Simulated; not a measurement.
# Al3GaN4: convergence and cost, part 2 of 2

This session on Al3GaN4 sets out to test the k-point mesh, then sweep the k-point mesh shifted by half a step.

DFT PBE, scalar-relativistic, plane waves, PAW.

### 9 K-point mesh shifted by half a step: 4×4×4

input.yaml reads:

```yaml
crystal:
  lattice:
    - [4.40143853, 0.0, 0.0]
    - [0.0, 4.40143853, 0.0]
    - [0.0, 0.0, 4.40143853]
  atoms:
    - { symbol: Al, position: [0.5, 0.5, 0.0] }
    - { symbol: Al, position: [0.5, 0.0, 0.5] }
    - { symbol: Al, position: [0.0, 0.5, 0.5] }
    - { symbol: Ga, position: [0.0, 0.0, 0.0] }
    - { symbol: "N", position: [0.74416343, 0.74416343, 0.25583657] }
    - { symbol: "N", position: [0.74416343, 0.25583657, 0.74416343] }
    - { symbol: "N", position: [0.25583657, 0.74416343, 0.74416343] }
    - { symbol: "N", position: [0.25583657, 0.25583657, 0.25583657] }
basis:
  ecutwfc: 420
kpoints:
  mp_grid: { grid: [4, 4, 4], shift: [0.5, 0.5, 0.5] }
hamiltonian:
  xc: pbe
scf:
  occupations: { method: gaussian, width: 0.02 }
output:
  forces: true
  stress: true
  eigenvalues: true
```

On the command line:

```sh
$ dft run input.yaml --threads 2 --pin off --max-ram 5120MiB --backend cpu --events-out ev --progress --plain --runs-dir out
```

The program printed:

```text
Warning: RAYON_NUM_THREADS=2 ignored (pool sized by the plan → 2); use --threads N
Engine: dft, x86_64-unknown-linux-gnu
Pseudopotentials: kind: paw
Pseudopotential: Al, paw, valence charge 3, recommended cutoff 420 eV (normal), Al.paw
Pseudopotential: Ga, paw, valence charge 13, recommended cutoff 420 eV (normal), Ga.paw
Pseudopotential: N, paw, valence charge 5, recommended cutoff 420 eV (normal), N.paw
Functional definition: PBE
  parameter kappa = 0.804
  parameter beta = 0.06672455060314922
  exchange = pbe_x(kappa = kappa, mu = beta*pi^2/3)
  correlation = pbe_c(beta = beta)
Crystal: 8 atoms, lattice volume = 85.268 Å³
Basis set: ecut = 420 eV, 1743 PW (Γ), exchange–correlation on 60×60×60 points (8 copies of the dense FFT grid, shifted against one another)
Bands: 29, of which v1, the nominal top of the filled ones, is band 21 counted from 1 (20 counted from 0)
Symmetry: 24 space group operations
Space group: P-43m (ITA 215), of the structure as read, at distance tolerance 4.4e-5 Å
k-points: 4 of 64 (time reversal used)
Non-local potential: Al, projectors of the file, l = 0: 2, l = 1: 2, l = 2: 1
Non-local potential: Ga, projectors of the file, l = 0: 2, l = 1: 2, l = 2: 3, l = 3: 1
Non-local potential: N, projectors of the file, l = 0: 2, l = 1: 2, l = 2: 1
PAW form: soft (Blöchl's): semilocal exchange-correlation on the pseudo side does not see the compensation charge
PAW one-centre angular grid: Al, 110 points (default); XC on 64 Gauss nodes
PAW one-centre angular grid: Ga, 590 points (default); XC on 64 Gauss nodes
PAW one-centre angular grid: N, 110 points (default); XC on 64 Gauss nodes
Initial density: superposition of atomic densities (neutral atoms: chi_scale 0, normalization atom), corrected by the library's trained network
Initial wavefunctions: pseudopotential atomic-orbital guess
Functional: x = pbe(κ = 0.804, μ = 0.2195149727645171), c = pbe(β = 0.06672455060314922)
SCF iter   1: F=—  HF=-6940.497271 eV  |F-HF|=—  |Δ(HF+E_count)|=         —  Δρ=1.04e-3  dr2=7.44e-4  ethr=1.77e-3  ⟨swp⟩=6.8  Hψ=571  notcnv=0
preconditioner: auto → Resta (q_TF=auto, 2.425 Å⁻¹)  ε∞=4.1  [insulator: Δε(μ)=4.242 eV  Ē_g=14.781 eV  σ=0.020 eV  W_gap=1.00  n_scr=18 (ndim 8)  ℏωp=26.1 eV  f_vac=0.000  D(μ)=0.00/eV (n_scr^D=0)  ε∞_Penn≈4.1]
SCF iter   2: F=—  HF=-6940.497543 eV  |F-HF|=—  |Δ(HF+E_count)|=   2.72e-4  Δρ=5.58e-4  dr2=1.66e-4  ethr=1.77e-6  ⟨swp⟩=2.0  Hψ=215  notcnv=0  defer=2
SCF iter   3: F=—  HF=-6940.497685 eV  |F-HF|=—  |Δ(HF+E_count)|=   1.41e-4  Δρ=1.22e-4  dr2=1.32e-5  ethr=3.94e-7  ⟨swp⟩=2.2  Hψ=185  notcnv=0  defer=2
automatic band count: iteration 3 solves 28 bands in place of 29: the levels show a gap, and the empty bands left out lie too high to hold charge; the band table lists the bands solved (type scf.n_extra_bands for more)
SCF iter   4: F=—  HF=-6940.497815 eV  |F-HF|=—  |Δ(HF+E_count)|=   1.30e-4  Δρ=5.16e-5  dr2=1.63e-6  ethr=3.13e-8  ⟨swp⟩=2.0  Hψ=186  notcnv=0  defer=2
SCF iter   5: F=—  HF=-6940.497815 eV  |F-HF|=—  |Δ(HF+E_count)|=   2.71e-7  Δρ=2.51e-5  dr2=3.07e-7  ethr=3.88e-9  ⟨swp⟩=2.5  Hψ=184  notcnv=0  defer=2
SCF iter   6: F=-6940.497815 eV  HF=-6940.497815 eV  |F-HF|=1.96e-9  |Δ(HF+E_count)|=   1.34e-7  Δρ=4.92e-6  dr2=1.60e-8  ethr=2.38e-10  ⟨swp⟩=7.0  Hψ=459  notcnv=0
SCF 1 converged in 6 iterations: F = -6940.497815 eV  dr2 = 1.60e-8
SCF converged after 6 iterations
Free energy (F): -6940.497815 eV
Harris-Foulkes:  -6940.497815 eV  (|F-HF|=1.96e-9)
Internal energy: -6940.497815 eV  (E = F + TS)
E sigma→0 (E₀):  -6940.497815 eV
Fermi energy:    9.706274 eV
--- Per-component energies (eV) ---
  E_band       = 27.847872
  E_kinetic    = 725.738732
  E_local      = -3063.898369  (includes V_loc(G=0)·N_el)
  E_nonlocal   = 640.893299
  E_hartree    = 1345.184508
  E_xc         = -434.409803
  E_vxc        = -458.159154  (∫ρ·V_xc dr)
  E_paw        = -3905.849979  (= ΣΔE_a)
  E_vpaw       = -507.094133  (= ΣTr[D̂ρ^β])
  E_aug_tail   = 0.000339  (compensation charges beyond the density's cutoff)
  E_ewald      = -2248.156541
  E_smearing   = -0.000000  (= −TS)
  E_closure    = -0.000000  (closes the sum)
  Σ components = -6940.497815   (vs F -6940.497815, Δ=0.00e0)
--- Forces (eV/Å), atoms counted from 1 ---
  atom   1  Al    -0.00000000     0.00000000     0.00000000
  atom   2  Al    -0.00000000     0.00000000    -0.00000000
  atom   3  Al    -0.00000000     0.00000000    -0.00000000
  atom   4  Ga    -0.00000000    -0.00000000     0.00000000
  atom   5  N     -0.01257722    -0.01257722     0.01257722
  atom   6  N     -0.01257722     0.01257722    -0.01257722
  atom   7  N      0.01257722    -0.01257722    -0.01257722
  atom   8  N      0.01257722     0.01257722     0.01257722
  max |Σ_I F_I| component: 1.28e-16 eV/Å
--- Stress (GPa, compression-positive) ---
        4.995794      -0.000000       0.000000
       -0.000000       4.995794      -0.000000
        0.000000      -0.000000       4.995794
  P = ⅓ Tr σ = 4.9958 GPa (49.958 kbar)
--- Band table (eV) ---
  k-point 0: bands = ["-7.3131", "-5.8552", "-5.8552", "-5.8094", "-5.0281", "-5.0281", "-4.2052", "-4.1326", "-4.1326", "2.2656", "3.0493", "3.0493", "5.0696", "5.1650", "5.1650", "5.8460", "5.8748", "5.8748", "6.4509", "7.5849", "7.5849", "11.8276", "11.9050", "11.9050", "12.2242", "15.3821", "16.9430", "16.9430"]
  k-point 1: bands = ["-6.8243", "-6.1351", "-5.8739", "-5.8145", "-5.0245", "-5.0090", "-4.6996", "-4.0958", "-4.0480", "2.6601", "3.1825", "3.6146", "4.2838", "4.4919", "4.9915", "5.6263", "5.6592", "6.0466", "6.3026", "7.0520", "7.1302", "13.1708", "13.3539", "13.5587", "13.6156", "16.2058", "17.6130", "17.8777"]
  k-point 2: bands = ["-6.4860", "-6.0902", "-6.0346", "-5.7402", "-5.0115", "-5.0036", "-4.5608", "-4.4271", "-4.1894", "2.3223", "2.8050", "3.0086", "3.6735", "4.6479", "5.4270", "5.4619", "6.3417", "6.4894", "6.6828", "6.7212", "7.4081", "14.0500", "14.4676", "14.5520", "14.7270", "16.0089", "16.9693", "17.0816"]
  k-point 3: bands = ["-6.2997", "-6.1008", "-6.1008", "-5.6510", "-5.0022", "-5.0022", "-4.4706", "-4.3011", "-4.3011", "1.4954", "2.0442", "2.0442", "2.4493", "6.3272", "6.3272", "6.4459", "6.7162", "6.8885", "6.8885", "7.2437", "7.2437", "13.6950", "14.7581", "15.0869", "15.0869", "15.9323", "16.3612", "16.3612"]
```

Run time: 1.4 s. Hardware: 2 threads of Intel Xeon at 2.50GHz (Skylake/Cascade Lake), shared host; peak memory 0.33 GiB.

Result: -867.5622 eV/atom at zero smearing, pressure 5.00 GPa, largest force 0.022 eV/Å and a gap of 4.24 eV on the mesh.

### 10 What the k-point mesh shifted by half a step changes

ΔE: energy per atom at zero smearing, less that of the base run (6×6×6 mesh through Γ, Gaussian smearing of 0.02 eV). Pressure is positive in compression.

| shifted mesh | ΔE (meV/atom) | pressure (GPa) | largest change of a force component (eV/Å) | gap on the mesh (eV) | irreducible points | SCF cycles | CPU time |
| --- | --- | --- | --- | --- | --- | --- | --- |
| 2×2×2 | 24.1 | 5.24 | 0.001 | 5.773 | 1 | 6 | 1.6 s |
| 4×4×4 | 0.07 | 5.00 | 0.000 | 4.243 | 4 | 6 | 2.2 s |

Times: CPU seconds on a shared machine, a rough guide.

### 11 What came out

What follows sums up all 2 parts.

| quantity | value |
| --- | --- |
| k-point mesh: within 10 and 1 meV/atom of 8×8×8 from | 4×4×4; 4×4×4 |
| largest energy shift, k-point mesh shifted by half a step | 24.1 meV/atom at 2×2×2 |

In the sweep of the k-point mesh, 4×4×4 already comes within 1 meV/atom of the reference, and so do all later runs, at about 0.38 of the reference's time. The reference is only the best run made, not a proven limit. A mesh shows the true gap only if it holds both band edges, so the gap need not fall steadily as the mesh grows. The energy moves one way along this series. Forces stay within 0.01 eV/Å of the reference from 4×4×4 on. The densest shifted mesh lands 0.07 meV/atom from the base run.
